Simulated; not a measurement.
# ZrS2: response to strain

Aim: deform ZrS2 (equal xx and yy strain of +2 %) and compute stress, forces and field gradients with LAPW, PAW and all-electron datasets made for the crystal.

Program: an electronic-structure code. Level of theory: DFT PBEsol, scalar-relativistic. These are calculated values, not measurements.

### Step 1. The starting structure

The structure is trigonal, space group P-3m1 (No. 164). Conventional cell: a = 3.630 Å, b = 3.630 Å, c = 5.850 Å, α = 90.00°, β = 90.00°, γ = 120.00°. Zr (site symmetry -3m) has 6 S at 2.55 Å as nearest neighbours. Around S (site symmetry 3m) lie 3 Zr at 2.55 Å.

Structure file:

```
Zr S
1.0
     3.63000    0.00000    0.00000
    -1.81500    3.14367    0.00000
     0.00000    0.00000    5.85000
Zr S
1 2
Cartesian
  0.0000 0.0000 0.0000
  0.0000 2.0958 1.4578
  1.8150 1.0479 4.3922
```

Atoms are numbered in the order of the input: Zr1, S2, S3.

### Step 2. After the deformation

Space group P-3m1 before, P-3m1 after.

### Step 3. LAPW, all electrons

The input, input.yaml:

```yaml
crystal:
  lattice:
    - [3.7025990214, 0.0, 0.0]
    - [-1.8512995107, 3.2065448125, 0.0]
    - [0.0, 0.0, 5.85]
  atoms:
    - { symbol: Zr, position: [0.0, 0.0, 0.0] }
    - { symbol: S, position: [0.3333333333, 0.6666666667, 0.2492] }
    - { symbol: S, position: [0.6666666667, 0.3333333333, 0.7508] }
kpoints:
  mp_grid: { grid: [10, 10, 5] }
  band_path:
    path:
      - [0.0, 0.0, 0.0]
      - [0.5, 0.0, 0.0]
      - [0.3333333333, 0.3333333333, 0.0]
      - [0.0, 0.0, 0.0]
      - [0.0, 0.0, 0.5]
      - [0.5, 0.0, 0.5]
      - [0.3333333333, 0.3333333333, 0.5]
      - [0.0, 0.0, 0.5]
      - [0.5, 0.0, 0.5]
    npoints: 5
scf:
  occupations: { method: fermi_dirac, width: 0.01 }
hamiltonian:
  xc: pbesol
  pseudopotentials: { kind: all_electron, lapw: { basis_error: 0.001 } }
output:
  forces: true
  stress: true
  eigenvalues: true
```

On the command line:

```console
> dft run input.yaml --threads 1 --pin off --max-ram 6144MiB --backend cpu --events-out ev --progress --plain --runs-dir out
```

Output, shortened:

```text
LAPW: plane waves up to 7.515 Å⁻¹, error target 1.0e-3 eV per atom; small_component_spin mean_spin; S in spheres of 1.175 Å, 14 of its electrons in bands, Dirac shells []; Zr in spheres of 1.412 Å, 28 of its electrons in bands, Dirac shells []
[...]
Pseudopotentials: kind: all_electron
Pseudopotential: Zr, LAPW, valence charge 28, Koelling and Harmon's equation, gaussian nucleus
Pseudopotential: S, LAPW, valence charge 14, Koelling and Harmon's equation, gaussian nucleus
Functional definition: PBEsol
[...]
Crystal: 3 atoms, lattice volume = 69.454 Å³
Basis set: ecut = 215.17568474887278 eV, 523 PW (Γ), exchange–correlation at level 2
Bands: 34, of which v1, the nominal top of the filled ones, is band 28 counted from 1 (27 counted from 0)
Symmetry: 12 space group operations
Space group: P-3m1 (ITA 164), of the structure as read, at distance tolerance 4.1e-5 Å
k-points: 58 of 500
[...]
SCF iter   1: F=—  HF=-119568.425316 eV  |F-HF|=—  |Δ(HF+E_count)|=         —  Δρ=4.37e-2  dr2=2.00e0  ethr=3.58e-3  ⟨swp⟩=2.0  Hψ=12897  notcnv=0
[...]
the basis was enlarged: its passes take 221.6 KiB over the memory plan, 1 of 1 planned eigensolver slots
[...]
SCF iter  10: F=-119567.650839 eV  HF=-119567.650839 eV  |F-HF|=4.18e-9  |Δ(HF+E_count)|=   1.35e-8  Δρ=2.07e-6  dr2=4.39e-9  ethr=4.99e-11  ⟨swp⟩=3.0  Hψ=6098  notcnv=0
[...]
NSCF: frozen V_eff on 41 k-points
SCF converged after 10 iterations
Free energy (F): -119567.650839 eV
[...]
E sigma→0 (E₀):  -119567.650839 eV
Fermi energy:    8.352318 eV
[...]
--- Forces (eV/Å), atoms counted from 1 ---
  atom   1  Zr     0.00000000    -0.00000000     0.00000000
  atom   2  S      0.00000000    -0.00000000    -0.43785209
  atom   3  S     -0.00000000     0.00000000     0.43785209
[...]
--- Stress (GPa, compression-positive) ---
       -4.730659       0.000000       0.000000
        0.000000      -4.730659      -0.000000
        0.000000      -0.000000      -2.750750
  P = ⅓ Tr σ = -4.0707 GPa (-40.707 kbar)
--- Band table (eV; the first three rows and the last of 58) ---
[...]
```

Run time: 31 s. Hardware: 1 thread of Arm Neoverse V2, shared host; peak memory 0.39 GiB.

In short: pressure -4.07 GPa; gap 0.77 eV, indirect from Γ to L; largest force 0.438 eV/Å.

### Step 4. PAW with frozen cores

The input, input.yaml:

```yaml
crystal:
  lattice:
    - [3.7025990214, 0.0, 0.0]
    - [-1.8512995107, 3.2065448125, 0.0]
    - [0.0, 0.0, 5.85]
  atoms:
    - { symbol: Zr, position: [0.0, 0.0, 0.0] }
    - { symbol: S, position: [0.3333333333, 0.6666666667, 0.2492] }
    - { symbol: S, position: [0.6666666667, 0.3333333333, 0.7508] }
kpoints:
  mp_grid: { grid: [10, 10, 5] }
scf:
  occupations: { method: fermi_dirac, width: 0.01 }
hamiltonian:
  xc: pbesol
  pseudopotentials: { kind: paw }
output:
  forces: true
  stress: true
  eigenvalues: true
  efg: { contact_densities: true }
```

On the command line:

```console
> dft run input.yaml --threads 1 --pin off --max-ram 6144MiB --backend cpu --events-out ev --progress --plain --runs-dir out
```

Output:

```text
Zr: output.efg is read without spin–orbit coupling, which moves field gradients at and beside such atoms by some per cent and up to a factor of two; PAW files take it under magnetization.noncollinear and magnetization.spin_orbit
Engine: dft
Pseudopotentials: kind: paw
Pseudopotential: Zr, paw, valence charge 12, recommended cutoff 420 eV (normal)
Pseudopotential: S, paw, valence charge 6, recommended cutoff 420 eV (normal)
[... 1 set-up line as earlier in the session ...]
  exchange = pbesol_x
  correlation = pbesol_c
Crystal: 3 atoms, lattice volume = 69.454 Å³
Basis set: ecut = 420 eV, 1387 PW (Γ), exchange–correlation on 50×50×80 points (8 copies of the dense FFT grid, shifted against one another)
Bands: 16, of which v1, the nominal top of the filled ones, is band 12 counted from 1 (11 counted from 0)
[... 2 set-up lines as earlier in the session ...]
k-points: 58 of 500
Non-local potential: Zr, projectors of the file, l = 0: 3, l = 1: 2, l = 2: 2, l = 3: 2
Non-local potential: S, projectors of the file, l = 0: 2, l = 1: 2, l = 2: 2
PAW form: soft (Blöchl's): semilocal exchange-correlation on the pseudo side does not see the compensation charge
PAW frozen core: Zr, regenerated for the run's functional, and the local potential with it (the file was generated under x = pbe(κ = 0.804, μ = 0.2195149727645171), c = pbe(β = 0.06672455060314922))
PAW frozen core: S, regenerated for the run's functional, and the local potential with it (the file was generated under x = pbe(κ = 0.804, μ = 0.2195149727645171), c = pbe(β = 0.06672455060314922))
PAW one-centre angular grid: Zr, 590 points (default); XC on 64 Gauss nodes
PAW one-centre angular grid: S, 110 points (default); XC on 64 Gauss nodes
Initial density: superposition of atomic densities (neutral atoms: chi_scale 0, normalization atom), corrected by the library's trained network
Initial wavefunctions: pseudopotential atomic-orbital guess
Functional: x = pbesol(κ = 0.804, μ = 0.12345679012345678), c = pbesol(β = 0.046)
SCF iter   1: F=—  HF=-5903.118688 eV  |F-HF|=—  |Δ(HF+E_count)|=         —  Δρ=5.41e-3  dr2=4.47e-2  ethr=1.77e-3  ⟨swp⟩=6.1  Hψ=5108  notcnv=0
preconditioner: auto → Resta (q_TF=auto, 2.285 Å⁻¹)  ε∞=6.5  [insulator: Δε(μ)=0.710 eV  Ē_g=7.569 eV  σ=0.010 eV  W_gap=1.00  n_scr=22 (ndim 8)  ℏωp=17.8 eV  f_vac=0.015  D(μ)=0.00/eV (n_scr^D=0)  ε∞_Penn≈6.5]
SCF iter   2: F=—  HF=-5903.110153 eV  |F-HF|=—  |Δ(HF+E_count)|=   8.54e-3  Δρ=1.68e-3  dr2=1.90e-3  ethr=1.86e-4  ⟨swp⟩=2.0  Hψ=1602  notcnv=0
SCF iter   3: F=—  HF=-5903.109986 eV  |F-HF|=—  |Δ(HF+E_count)|=   1.67e-4  Δρ=8.73e-4  dr2=5.50e-4  ethr=7.91e-6  ⟨swp⟩=3.0  Hψ=1556  notcnv=0
SCF iter   4: F=—  HF=-5903.109998 eV  |F-HF|=—  |Δ(HF+E_count)|=   1.26e-5  Δρ=1.33e-4  dr2=1.20e-5  ethr=2.29e-6  ⟨swp⟩=2.3  Hψ=1642  notcnv=0
SCF iter   5: F=—  HF=-5903.110057 eV  |F-HF|=—  |Δ(HF+E_count)|=   5.82e-5  Δρ=3.12e-5  dr2=9.95e-7  ethr=4.99e-8  ⟨swp⟩=2.2  Hψ=1345  notcnv=0
SCF iter   6: F=-5903.110058 eV  HF=-5903.110058 eV  |F-HF|=4.11e-8  |Δ(HF+E_count)|=   1.37e-6  Δρ=7.33e-6  dr2=7.15e-8  ethr=4.17e-10  ⟨swp⟩=6.0  Hψ=4445  notcnv=0
SCF 1 converged in 6 iterations: F = -5903.110058 eV  dr2 = 7.15e-8
SCF converged after 6 iterations
Free energy (F): -5903.110058 eV
Harris-Foulkes:  -5903.110058 eV  (|F-HF|=4.11e-8)
Internal energy: -5903.110058 eV  (E = F + TS)
E sigma→0 (E₀):  -5903.110058 eV
Fermi energy:    7.269670 eV
--- Per-component energies (eV) ---
  E_band       = -171.699991
  E_kinetic    = 543.685331
  E_local      = -1288.179879  (includes V_loc(G=0)·N_el)
  E_nonlocal   = 136.551429
  E_hartree    = 445.653690
  E_xc         = -352.431310
  E_vxc        = -364.634080  (∫ρ·V_xc dr)
  E_paw        = -4067.581669  (= ΣΔE_a)
  E_vpaw       = -90.436838  (= ΣTr[D̂ρ^β])
  E_aug_tail   = 0.000026  (compensation charges beyond the density's cutoff)
  E_ewald      = -1321.097296
  E_core_change = 0.289619  (= ΣΔE_core)
  E_smearing   = -0.000000  (= −TS)
  E_closure    = -0.000000  (closes the sum)
  Σ components = -5903.110058   (vs F -5903.110058, Δ=0.00e0)
--- Forces (eV/Å), atoms counted from 1 ---
  atom   1  Zr     0.00000000     0.00000000     0.00000000
  atom   2  S     -0.00000000     0.00000000    -0.43970500
  atom   3  S      0.00000000    -0.00000000     0.43970500
  max |Σ_I F_I| component: 5.55e-17 eV/Å
--- Stress (GPa, compression-positive) ---
       -4.750517       0.000000       0.000000
        0.000000      -4.750517      -0.000000
        0.000000      -0.000000      -2.765673
  P = ⅓ Tr σ = -4.0889 GPa (-40.889 kbar)
--- PAW observables at the nuclei: V_zz in 10²¹ V/m², potentials from the cell's mean, atoms counted from 1 ---
  atom   1  Zr V_zz =    -0.846404   η = 0.0000   by run symmetry: allowed
            electrostatic potential = -5919.939062 V   contact ρ = 489714.489473 e/Å³
  atom   2  S  V_zz =    -0.128971   η = 0.0000   by run symmetry: allowed
            electrostatic potential = -1633.740399 V   contact ρ = 19701.462214 e/Å³
  atom   3  S  V_zz =    -0.128971   η = 0.0000   by run symmetry: allowed
            electrostatic potential = -1633.740399 V   contact ρ = 19701.462214 e/Å³
--- Band table (eV; the first three rows and the last of 58) ---
  k-point 0: bands = ["-42.2046", "-20.2800", "-20.1400", "-20.1400", "-5.8555", "-4.3753", "2.3762", "4.0129", "4.0129", "6.6585", "6.6585", "6.8772", "8.2627", "8.2627", "9.0282", "11.5118"]
  k-point 1: bands = ["-42.2046", "-20.2802", "-20.1400", "-20.1400", "-5.7752", "-4.5064", "2.6699", "4.0289", "4.0289", "6.2559", "6.6023", "6.6023", "8.2487", "8.2487", "9.1958", "11.6517"]
  k-point 2: bands = ["-42.2046", "-20.2806", "-20.1400", "-20.1400", "-5.6009", "-4.7589", "3.3515", "4.0555", "4.0555", "5.2106", "6.5135", "6.5135", "8.2255", "8.2255", "9.3202", "11.8939"]
  k-point 57: bands = ["-42.1861", "-20.3240", "-20.2779", "-20.2228", "-4.6451", "-4.5344", "3.1483", "3.2715", "3.9006", "4.6586", "5.0246", "5.1582", "8.9021", "9.3820", "9.7800", "11.8260"]
```

Run time: 5 s. Hardware: 1 thread of Arm Neoverse V2, shared host; peak memory 0.39 GiB.

Result: pressure -4.09 GPa; gap on the k mesh 0.79 eV; largest force 0.440 eV/Å; Vzz Zr1 -0.85 (η = 0.00), S2 -0.13 (η = 0.00) (10²¹ V/m²).

### Step 5. Datasets made for this crystal

input.yaml, as its differences from that of step 4:

```diff
@@ -15,3 +15,3 @@
   xc: pbesol
-  pseudopotentials: { kind: paw }
+  pseudopotentials: { kind: all_electron, datasets: crystal }
 output:
```

On the command line:

```console
> dft run input.yaml --threads 1 --pin off --max-ram 6144MiB --backend cpu --events-out ev --progress --plain --runs-dir out
```

Output:

```text
hamiltonian.pseudopotentials.datasets: crystal makes datasets for this crystal and solves the spheres of its atoms anew in each pass: cutoff 240.0 eV, the density's 960.0 eV; for an error of 0.50 meV an atom under PBE, 1.5 meV for the cell; an energy difference from a run of another recipe may be off by several times the error for the cell, under r2SCAN by more, where some 0.1 meV an atom stays at smaller errors; S in spheres of 1.212 Å, 6 of its electrons in bands; Zr in spheres of 1.371 Å, 12 of its electrons in bands
Zr: output.efg is read without spin–orbit coupling, which moves field gradients at and beside such atoms by some per cent and up to a factor of two; PAW files take it under magnetization.noncollinear and magnetization.spin_orbit
[... 2 set-up lines as earlier in the session ...]
Pseudopotential: Zr, paw, valence charge 12, recommended cutoff 240 eV (normal), Koelling and Harmon's equation, gaussian nucleus
Pseudopotential: S, paw, valence charge 6, recommended cutoff 240 eV (normal), Koelling and Harmon's equation, gaussian nucleus
[... 3 set-up lines as earlier in the session ...]
Crystal: 3 atoms, lattice volume = 69.454 Å³
Basis set: ecut = 240 eV, 591 PW (Γ), exchange–correlation on 40×40×60 points (8 copies of the dense FFT grid, shifted against one another)
Bands: 16, of which v1, the nominal top of the filled ones, is band 12 counted from 1 (11 counted from 0)
[... 2 set-up lines as earlier in the session ...]
k-points: 58 of 500
Non-local potential: Zr, projectors of the file, l = 0: 2, l = 1: 2, l = 2: 2
Non-local potential: S, projectors of the file, l = 0: 1, l = 1: 1, l = 2: 2
[... 1 set-up line as earlier in the session ...]
PAW one-centre angular grid: Zr, 590 points (default); XC on its mesh's 1891 points in the sphere
PAW one-centre angular grid: S, 110 points (default); XC on its mesh's 1947 points in the sphere
Initial density: superposition of atomic densities (neutral atoms: chi_scale 0, normalization atom)
[... 2 set-up lines as earlier in the session ...]
iter 1 solved again at ethr=1.20e-2 eV; its pass at ethr=1.00e-1 eV (dr2=2.88e0 eV) is discarded
SCF iter   1: F=—  HF=-119568.390756 eV  |F-HF|=—  |Δ(HF+E_count)|=         —  Δρ=4.98e-2  dr2=2.84e0  ethr=1.20e-2  ⟨swp⟩=2.5  Hψ=4886  notcnv=0
preconditioner: auto → Resta (q_TF=auto, 2.285 Å⁻¹)  ε∞=5.5  [insulator: Δε(μ)=1.699 eV  Ē_g=8.442 eV  σ=0.010 eV  W_gap=1.00  n_scr=22 (ndim 8)  ℏωp=17.8 eV  f_vac=0.000  D(μ)=0.00/eV (n_scr^D=0)  ε∞_Penn≈5.5]
SCF iter   2: F=—  HF=-119567.731904 eV  |F-HF|=—  |Δ(HF+E_count)|=   6.59e-1  Δρ=2.07e-2  dr2=3.96e-1  ethr=1.18e-2  ⟨swp⟩=3.1  Hψ=2049  notcnv=0  defer=3
SCF iter   3: F=—  HF=-119567.649865 eV  |F-HF|=—  |Δ(HF+E_count)|=   8.20e-2  Δρ=7.77e-3  dr2=4.23e-2  ethr=1.65e-3  ⟨swp⟩=3.7  Hψ=2522  notcnv=0  defer=5
iter 4 solved again at ethr=1.11e-5 eV; its pass at ethr=1.76e-4 eV (dr2=2.66e-3 eV) is discarded
SCF iter   4: F=—  HF=-119567.651232 eV  |F-HF|=—  |Δ(HF+E_count)|=   1.37e-3  Δρ=1.72e-3  dr2=2.86e-3  ethr=1.11e-5  ⟨swp⟩=3.9  Hψ=4892  notcnv=1  defer=25
SCF iter   5: F=—  HF=-119567.651532 eV  |F-HF|=—  |Δ(HF+E_count)|=   3.00e-4  Δρ=5.70e-4  dr2=3.76e-4  ethr=1.11e-5  ⟨swp⟩=3.2  Hψ=1991  notcnv=0  defer=14
SCF iter   6: F=—  HF=-119567.651790 eV  |F-HF|=—  |Δ(HF+E_count)|=   2.57e-4  Δρ=1.55e-4  dr2=2.16e-5  ethr=1.57e-6  ⟨swp⟩=3.2  Hψ=2230  notcnv=0  defer=10
SCF iter   7: F=—  HF=-119567.651817 eV  |F-HF|=—  |Δ(HF+E_count)|=   2.73e-5  Δρ=3.73e-5  dr2=1.63e-6  ethr=8.99e-8  ⟨swp⟩=3.2  Hψ=1958  notcnv=0  defer=7
SCF iter   8: F=—  HF=-119567.651820 eV  |F-HF|=—  |Δ(HF+E_count)|=   2.80e-6  Δρ=1.21e-5  dr2=1.78e-7  ethr=6.78e-9  ⟨swp⟩=3.1  Hψ=2007  notcnv=0  defer=2
SCF iter   9: F=-119567.651820 eV  HF=-119567.651820 eV  |F-HF|=1.32e-8  |Δ(HF+E_count)|=   1.95e-7  Δρ=2.64e-6  dr2=8.14e-9  ethr=7.41e-10  ⟨swp⟩=3.1  Hψ=1953  notcnv=0  defer=2
SCF 1 converged in 9 iterations: F = -119567.651818 eV  dr2 = 8.14e-9
  Residual-converged pass: ⟨swp⟩=4.0  Hψ=2238  notcnv=0  max |occ|·‖R‖ = 6.3e-6 eV (tolerance 6.5e-6 eV)  dr2=8.39e-9  dr2_onsite=1.39e-9  max |Δocc| = 0.0e0
SCF converged after 9 iterations
Free energy (F): -119567.651818 eV
Harris-Foulkes:  -119567.651818 eV  (|F-HF|=1.32e-8)
Internal energy: -119567.651818 eV  (E = F + TS)
E sigma→0 (E₀):  -119567.651818 eV
Past the cutoff: the bands carry plane waves up to 1.75 times it, of which those up to 1.5 times it add -0.000232 eV an atom, each by itself; the spheres take 0.000118 eV an atom off the energy for waves past 1.75 times it
By the cutoff:   a pressure is off by up to 0.005 GPa (1.2 times the spheres' own share and the shells' term, over an atom's volume, and 0.004 GPa: a bound that held against runs at twice the plane waves)
Past the cutoffs: a stress includes 0.0008 GPa for waves and charges beyond them, in addition to the slope of what the spheres take
In the spheres:  the bands' charges fall short by 1.2e-6 e at most (sound up to 1e-3)
Fermi energy:    8.352275 eV
--- Per-component energies (eV) ---
  The terms above E_closure are by the made datasets' own strengths, without shells solved beside the bands.
--- Forces (eV/Å), atoms counted from 1 ---
  atom   1  Zr     0.00000000     0.00000000     0.00000000
  atom   2  S      0.00000000     0.00000000    -0.43784903
  atom   3  S      0.00000000    -0.00000000     0.43784903
  max |Σ_I F_I| component: 9.25e-18 eV/Å
--- Stress (GPa, compression-positive) ---
       -4.730397      -0.000000       0.000000
        0.000000      -4.730397      -0.000000
        0.000000      -0.000000      -2.749749
  P = ⅓ Tr σ = -4.0702 GPa (-40.702 kbar)
--- PAW observables at the nuclei: V_zz in 10²¹ V/m², potentials from the cell's mean, atoms counted from 1 ---
  atom   1  Zr V_zz =    -0.814053   η = 0.0000   by run symmetry: allowed
            electrostatic potential = -5918.111849 V   contact ρ = 489776.779603 e/Å³
  atom   2  S  V_zz =    -0.125903   η = 0.0000   by run symmetry: allowed
            electrostatic potential = -1632.246239 V   contact ρ = 19719.397784 e/Å³
  atom   3  S  V_zz =    -0.125903   η = 0.0000   by run symmetry: allowed
            electrostatic potential = -1632.246239 V   contact ρ = 19719.397784 e/Å³
--- Band table (eV; the first three rows and the last of 58) ---
  k-point 0: bands = ["-41.1187", "-19.1953", "-19.0550", "-19.0550", "-4.7718", "-3.2921", "3.4588", "5.0964", "5.0964", "7.7410", "7.7410", "7.9595", "9.3467", "9.3467"]
  k-point 1: bands = ["-41.1187", "-19.1955", "-19.0550", "-19.0550", "-4.6914", "-3.4232", "3.7524", "5.1123", "5.1123", "7.3386", "7.6847", "7.6847", "9.3327", "9.3327"]
  k-point 2: bands = ["-41.1187", "-19.1959", "-19.0550", "-19.0550", "-4.5170", "-3.6759", "4.4335", "5.1390", "5.1390", "6.2940", "7.5960", "7.5960", "9.3094", "9.3094"]
  k-point 57: bands = ["-41.1002", "-19.2390", "-19.1930", "-19.1381", "-3.5614", "-3.4507", "4.2316", "4.3549", "4.9837", "5.7411", "6.1064", "6.2402", "9.9862", "10.4657"]
```

Wall time 10 s (1 thread of Arm Neoverse V2, shared host); peak memory 0.5 GiB.

This run gives: pressure -4.07 GPa; gap on the k mesh 0.79 eV; largest force 0.438 eV/Å; Vzz Zr1 -0.81 (η = 0.00), S2 -0.13 (η = 0.00) (10²¹ V/m²).

### Step 6. Side by side

Stress (GPa, compression positive):

```csv
method,xx,yy,zz,yz,xz,xy
LAPW,-4.73,-4.73,-2.75,0.00,0.00,0.00
PAW,-4.75,-4.75,-2.77,0.00,0.00,0.00
crystal datasets,-4.73,-4.73,-2.75,0.00,0.00,0.00
```

Forces (eV/Å):

```csv
atom,LAPW x,LAPW y,LAPW z,PAW x,PAW y,PAW z,crystal datasets x,crystal datasets y,crystal datasets z
Zr1,0.000,0.000,0.000,0.000,0.000,0.000,0.000,0.000,0.000
S2,0.000,0.000,-0.438,0.000,0.000,-0.440,0.000,0.000,-0.438
S3,0.000,0.000,0.438,0.000,0.000,0.440,0.000,0.000,0.438
```

```
          method  pressure (GPa)  gap on the k mesh (eV)  largest force (eV/Å)  Vzz Zr1 (10²¹ V/m²)  Vzz S2 (10²¹ V/m²)  SCF cycles, all passes
            LAPW           -4.07                    0.79                 0.438                    –                   –                      10
             PAW           -4.09                    0.79                 0.440                -0.85               -0.13                       6
crystal datasets           -4.07                    0.79                 0.438                -0.81               -0.13                       9
```

### Step 7. Summary of results

| quantity | value |
| --- | --- |
| pressure | LAPW -4.07, PAW -4.09, crystal datasets -4.07 GPa |
| largest shear or deviatoric stress (LAPW) | 1.32 GPa |

**Reading.** The largest part of the stress beyond the pressure is 1.32 GPa in size, in the zz component; the atoms are carried along and not relaxed. No run of the undeformed cell stands beside it, so the pressure holds what the given cell had before the change. PAW: stress within 0.02 GPa of LAPW, forces within 2 meV/Å. Crystal datasets: stress within 0.01 GPa of LAPW, forces within 1 meV/Å.
